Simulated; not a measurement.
**GeP (doublet): correlated methods under varied settings**

What do other methods and options give for GeP (doublet) at this geometry, and how long do they take?

The runs use an electronic-structure code, Gaussian basis; the settings change from run to run.

16 further runs of the same task are left out: 8 that didn't finish, 8 set aside as unsound or not needed.

## (1) The geometry

The geometry is a PBE0/def2-TZVP stationary point (not a proven minimum) of the parent state, kept for this charge and spin. No spin-orbit coupling is included. The filled d shell of Ge may be among the frozen orbitals whatever the setting's name suggests; the logs give the count.

2 atoms, charge 0, spin multiplicity 2.

Atoms are counted from 1 here; the program's logs count them from 0.

Bond lengths: Ge1–P2 2.428 Å.

## (2) CASCI(1,3)/6-31G

The input, in.yaml:

```yaml
crystal:
  periodic: [false, false, false]
  atoms:
    - {symbol: Ge, position_ang: [0.000000, 0.000000, 0.000000]}
    - {symbol: P, position_ang: [0.000000, 0.000000, 2.427700]}
basis:
  gaussian: {orbitals: 6-31G}
magnetization: {spin_polarized: false, initial_magnetization: 1}
correlation: {active_space: {window: {electrons: 1, orbitals: 3}, fixed_orbitals: true}}
scf: {lower_state_search: off}
output: {forces: true}
```

Command:

```bash
$ dft run in.yaml --threads 1 --pin off --events-out ev --progress --plain --max-ram 2393MiB
```

The log of the run:

```text
Functional definition: HF
  name "HF"
  cite "Fock, Z. Phys. 61, 126 (1930) doi:10.1007/BF01340294"
  parent pbe
  exchange = exact_x
  correlation = 0
these checks for a lower state are left out or cut short: starts, cluster_reference, orbital_swaps, neighbouring_geometries, increment
390 factors; integrals over basis functions are off by at most 4.5e-4 eV
mean field evaluation 1: about -65732.4736 eV, gradient 1.3e1 eV
mean field evaluation 2: about -65732.4760 eV, gradient 1.3e1 eV
mean field evaluation 4: about -65733.4576 eV, gradient 1.3e0 eV
mean field evaluation 8: about -65733.5513 eV, gradient 1.7e-1 eV
mean field -65733.55235020 eV, -2415.6634930679 hartree, gradient 6.0e-6 eV, S^2 0.750000; 0 other end points of the search recorded, 0 dependent functions left out
reference -65733.55235020 eV, -2415.6634930679 hartree; 24, 23 occupied and 18, 19 virtual orbitals, 390 factors
state -65733.55235020 eV, -2415.6634930679 hartree
the calculation of the forces begins
mean field evaluation 16: about -65733.5524 eV, gradient 6.0e-6 eV
Total energy: -65733.55235020 eV, -2415.6634930679 hartree
Atom 0 at     0.000000     0.000000     0.000000 Å, force    -0.000000    -0.000000     2.724210 eV/Å
Atom 1 at     0.000000     0.000000     2.427700 Å, force     0.000000    -0.000000    -2.724210 eV/Å
Dipole moment:     0.000000    -0.000000    -0.656128 e Å
Checks for a lower state left out: starts, cluster_reference, orbital_swaps, neighbouring_geometries, increment
```

It took 0.66 s on 1 thread of Arm Neoverse V2, shared host.

From the report: 2 determinants; active occupations 1.00, 0.00, 0.00. With so small a space the active step adds no correlation: the energy is the mean field's.

## (3) MP2 on UHF/def2-SVPD

The input, in.yaml:

```yaml
crystal:
  periodic: [false, false, false]
  atoms:
    - {symbol: Ge, position_ang: [0.000000, 0.000000, 0.000000]}
    - {symbol: P, position_ang: [0.000000, 0.000000, 2.427700]}
basis:
  gaussian: {orbitals: def2-SVPD}
magnetization: {spin_polarized: true, initial_magnetization: 1}
correlation: {method: mp2, electrons: valence}
```

The command is unchanged.

The log of the run (excerpt; [...] marks lines left out):

```text
Functional definition: HF
  name "HF"
  cite "Fock, Z. Phys. 61, 126 (1930) doi:10.1007/BF01340294"
  parent pbe
[...]
584 factors; integrals over basis functions are off by at most 6.0e-4 eV
[...]
mean field -65734.39236199 eV, -2415.6943629318 hartree, gradient 5.0e-6 eV, S^2 1.549949; 18 other end points of the search recorded, 0 dependent functions left out
14 core orbitals not correlated: weight in the atoms' cores, before any rotation towards them, 1.000 or more for the frozen orbitals, at most 0.000 for the correlated occupied ones
reference -65734.39236199 eV, -2415.6943629318 hartree; 10, 9 occupied and 38, 39 virtual orbitals, 584 factors
second order -7.38128751 eV of doubles, -0.00000000 eV of singles
Total energy: -65741.77364950 eV, -2415.9656202446 hartree
```

It took 6.5 s on 1 thread of Arm Neoverse V2, shared host.

From the report: ⟨S²⟩ of the determinant 1.550 (pure doublet: 0.75). The determinant is far from a pure spin state, so its energy mixes those of several spin states (harmless only where they are near-degenerate, as at dissociation).

## (4) CASSCF(7,4)/cc-pVDZ

The input, in.yaml:

```yaml
crystal:
  periodic: [false, false, false]
  atoms:
    - {symbol: Ge, position_ang: [0.000000, 0.000000, 0.000000]}
    - {symbol: P, position_ang: [0.000000, 0.000000, 2.427700]}
basis:
  gaussian: {orbitals: cc-pVDZ}
magnetization: {spin_polarized: false, initial_magnetization: 1}
correlation: {active_space: {window: {electrons: 7, orbitals: 4}}}
```

Same command.

The log of the run (excerpt; [...] marks lines left out):

```text
Functional definition: HF
  name "HF"
  cite "Fock, Z. Phys. 61, 126 (1930) doi:10.1007/BF01340294"
  parent pbe
[...]
521 factors; integrals over basis functions are off by at most 1.1e-3 eV
[...]
mean field -65742.81896530 eV, -2416.0040348914 hartree, gradient 3.0e-6 eV, S^2 0.750000; 10 other end points of the search recorded, 0 dependent functions left out
reference -65742.81896530 eV, -2416.0040348914 hartree; 24, 23 occupied and 21, 22 virtual orbitals, 521 factors
state -65742.81896530 eV, -2416.0040348914 hartree
Total energy: -65742.81896530 eV, -2416.0040348914 hartree
```

Wall time 3.3 s (1 thread of Arm Neoverse V2, shared host).

From the report: 4 determinants; active occupations 2.00, 2.00, 2.00, 1.00. With so small a space the active step adds no correlation: the energy is the mean field's.

## (5) CCSDT/def2-mTZVP

The input, in.yaml:

```yaml
crystal:
  periodic: [false, false, false]
  atoms:
    - {symbol: Ge, position_ang: [0.000000, 0.000000, 0.000000]}
    - {symbol: P, position_ang: [0.000000, 0.000000, 2.427700]}
basis:
  gaussian: {orbitals: def2-mTZVP}
magnetization: {spin_polarized: false, initial_magnetization: 1}
hamiltonian: {xc: {name: PBE0}}
correlation: {method: ccsdt, electrons: outside_noble_gas}
scf: {lower_state_search: light}
```

Same command.

The log of the run (excerpt; [...] marks lines left out):

```text
Functional definition: PBE0
  name "PBE0"
  cite "Adamo & Barone, J. Chem. Phys. 110, 6158 (1999) doi:10.1063/1.478522"
  cite "Perdew, Burke & Ernzerhof, Phys. Rev. Lett. 77, 3865 (1996) doi:10.1103/PhysRevLett.77.3865"
  parent pbe
[...]
807 factors; integrals over basis functions are off by at most 1.9e-7 eV
[...]
mean field -65794.00188387 eV, -2417.8849724562 hartree, gradient 4.9e-6 eV, S^2 0.750000; 4 other end points of the search recorded, 0 dependent functions left out
[...]
unrestricted determinant -65744.36900447 eV, -2416.0609977803 hartree, S^2 1.5484
19 core orbitals not correlated: weight in the atoms' cores, before any rotation towards them, 1.000 or more for the frozen orbitals, at most 0.000 for the correlated occupied ones
reference -65743.02865959 eV, -2416.0117410145 hartree; 5, 4 occupied and 34, 35 virtual orbitals, 807 factors
second order -5.13568860 eV of doubles, -0.23906277 eV of singles
cycle   1  -5.22334623 eV  change    1.4e-1 eV  update   1.7e-1
[...]
cycle  27  -6.10372269 eV  change   -8.3e-7 eV  update   7.0e-7
Total energy: -65749.13238228 eV, -2416.2360486863 hartree
```

It took 14 s on 1 thread of Arm Neoverse V2, shared host.

From the report: correlation -6.1037 eV; T1 0.030; largest double amplitude 0.23. The orbitals are Kohn-Sham ones, so correlation energy and T1 don't compare with those on Hartree-Fock orbitals.

## (6) CCSD on UHF/6-31G*

The input, in.yaml:

```yaml
crystal:
  periodic: [false, false, false]
  atoms:
    - {symbol: Ge, position_ang: [0.000000, 0.000000, 0.000000]}
    - {symbol: P, position_ang: [0.000000, 0.000000, 2.427700]}
basis:
  gaussian: {orbitals: "6-31G*", fitting: {mean_field: def2-universal-jkfit}, point_charges: [{charge: 0.50, position_ang: [2.558, 0.421, -0.593]}]}
magnetization: {spin_polarized: true, initial_magnetization: 1}
correlation: {method: ccsd, electrons: outside_noble_gas}
output: {forces: true}
```

Launched as before.

The log of the run (excerpt; [...] marks lines left out):

```text
Functional definition: HF
  name "HF"
  cite "Fock, Z. Phys. 61, 126 (1930) doi:10.1007/BF01340294"
  parent pbe
[...]
394 factors; integrals over basis functions are off by at most 4.4e-2 eV
[...]
mean field -65736.46750813 eV, -2415.7706231457 hartree, gradient 1.9e-6 eV, S^2 1.579607; 28 other end points of the search recorded, 0 dependent functions left out
determinant -65736.46750813 eV, -2415.7706231457 hartree, with singles and doubles -65740.91029325 eV, -2415.9338924876 hartree
determinant -65736.05160120 eV, -2415.7553388479 hartree, with singles and doubles -65740.73095492 eV, -2415.9273019256 hartree
determinant -65736.02651336 eV, -2415.7544168867 hartree, with singles and doubles -65740.53627425 eV, -2415.9201475426 hartree
determinant -65735.76955743 eV, -2415.7449739305 hartree, with singles and doubles -65740.19030553 eV, -2415.9074334267 hartree
[...]
determinant -65735.52931939 eV, -2415.7361453453 hartree, with singles and doubles -65740.90004566 eV, -2415.9335158954 hartree
determinant -65735.52931939 eV, -2415.7361453453 hartree, with singles and doubles -65740.90577951 eV, -2415.9337266107 hartree
19 core orbitals not correlated: weight in the atoms' cores, before any rotation towards them, 1.000 or more for the frozen orbitals, at most 0.000 for the correlated occupied ones
reference -65736.46750813 eV, -2415.7706231457 hartree; 5, 4 occupied and 30, 31 virtual orbitals, 394 factors
second order -3.39297251 eV of doubles, -0.00000000 eV of singles
cycle   1  -4.47232147 eV  change   -6.7e-7 eV  update   4.3e-6
[...]
cycle   7  -4.47232368 eV  change    5.1e-8 eV  update   1.2e-7
[...]
Total energy: -65740.93983181 eV, -2415.9349780094 hartree
Atom 0 at     0.000000     0.000000     0.000000 Å, force     0.191423     0.031505     2.219666 eV/Å
Atom 1 at     0.000000     0.000000     2.427700 Å, force     0.012094     0.001990    -2.278325 eV/Å
Dipole moment:    -0.280715    -0.046201     0.072513 e Å
```

Wall time 23 s (1 thread of Arm Neoverse V2, shared host).

From the report: ⟨S²⟩ of the determinant 1.580 (pure doublet: 0.75); correlation -4.4723 eV; T1 0.077; largest double amplitude 0.15. The determinant is far from a pure spin state, so its energy mixes those of several spin states (harmless only where they are near-degenerate, as at dissociation).

## (7) CCSDT/cc-pVDZ

The input, in.yaml:

```yaml
crystal:
  periodic: [false, false, false]
  atoms:
    - {symbol: Ge, position_ang: [0.000000, 0.000000, 0.000000]}
    - {symbol: P, position_ang: [0.000000, 0.000000, 2.427700]}
basis:
  gaussian: {orbitals: cc-pVDZ}
magnetization: {spin_polarized: false, initial_magnetization: 1}
hamiltonian: {xc: {name: r2SCAN}}
correlation: {method: ccsdt, electrons: valence}
scf: {lower_state_search: full}
```

Same command.

The log of the run (excerpt; [...] marks lines left out):

```text
Functional definition: r2SCAN
  name "r2SCAN"
  cite "Furness, Kaplan, Ning, Perdew & Sun, J. Phys. Chem. Lett. 11, 8208 (2020) doi:10.1021/acs.jpclett.0c02405"
  cite "Furness, Kaplan, Ning, Perdew & Sun, J. Phys. Chem. Lett. 11, 9248 (2020) doi:10.1021/acs.jpclett.0c03077"
  parent r2scan
[...]
852 factors; integrals over basis functions are off by at most 2.3e-7 eV
[...]
mean field -65802.84087700 eV, -2418.2097994623 hartree, gradient 1.7e-6 eV, S^2 0.750000; 13 other end points of the search recorded, 0 dependent functions left out
[...]
unrestricted determinant -65743.65499025 eV, -2416.0347582417 hartree, S^2 1.5488
14 core orbitals not correlated: weight in the atoms' cores, before any rotation towards them, 1.000 or more for the frozen orbitals, at most 0.000 for the correlated occupied ones
reference -65742.22559874 eV, -2415.9822290727 hartree; 10, 9 occupied and 21, 22 virtual orbitals, 852 factors
second order -5.86473748 eV of doubles, -0.47813336 eV of singles
cycle   1  -6.00528884 eV  change    3.2e-1 eV  update   1.7e-1
[...]
cycle  24  -6.94867040 eV  change    1.3e-6 eV  update   1.6e-6
Total energy: -65749.17426914 eV, -2416.2375880000 hartree
```

It took 33 s on 1 thread of Arm Neoverse V2, shared host; peak memory 0.27 GiB.

From the report: correlation -6.9487 eV; T1 0.022; largest double amplitude 0.23. The orbitals are Kohn-Sham ones, so correlation energy and T1 don't compare with those on Hartree-Fock orbitals.

## (8) The runs in one table

| level | correlated | functions | energy (eV) | time |
| --- | --- | --- | --- | --- |
| CASCI(1,3)/6-31G |  | 42 | -65733.5524 | 0.66 s |
| MP2 on UHF/def2-SVPD | valence | 62 | -65741.7736 | 6.5 s |
| CASSCF(7,4)/cc-pVDZ |  | 45 | -65742.8190 | 3.3 s |
| CCSDT/def2-mTZVP (on PBE0 orbitals) | outside noble gas | 58 | -65749.1324 | 14 s |
| CCSD on UHF/6-31G* (beside a point charge) | outside noble gas | 54 | -65740.9398 | 23 s |
| CCSDT/cc-pVDZ (on r2SCAN orbitals) | valence | 45 | -65749.1743 | 33 s |

## (9) Outcome

| quantity | value |
| --- | --- |
| runs | 6 |
| quickest | CASCI(1,3)/6-31G, 0.66 s |
| slowest | CCSDT/cc-pVDZ (on r2SCAN orbitals), 33 s |

In words: Total energies in different bases, with other cores or another treatment of relativity can't be set against each other. CCSDT/cc-pVDZ (on r2SCAN orbitals) took 49 times as long as CASCI(1,3)/6-31G; the jobs differ in more than the method.
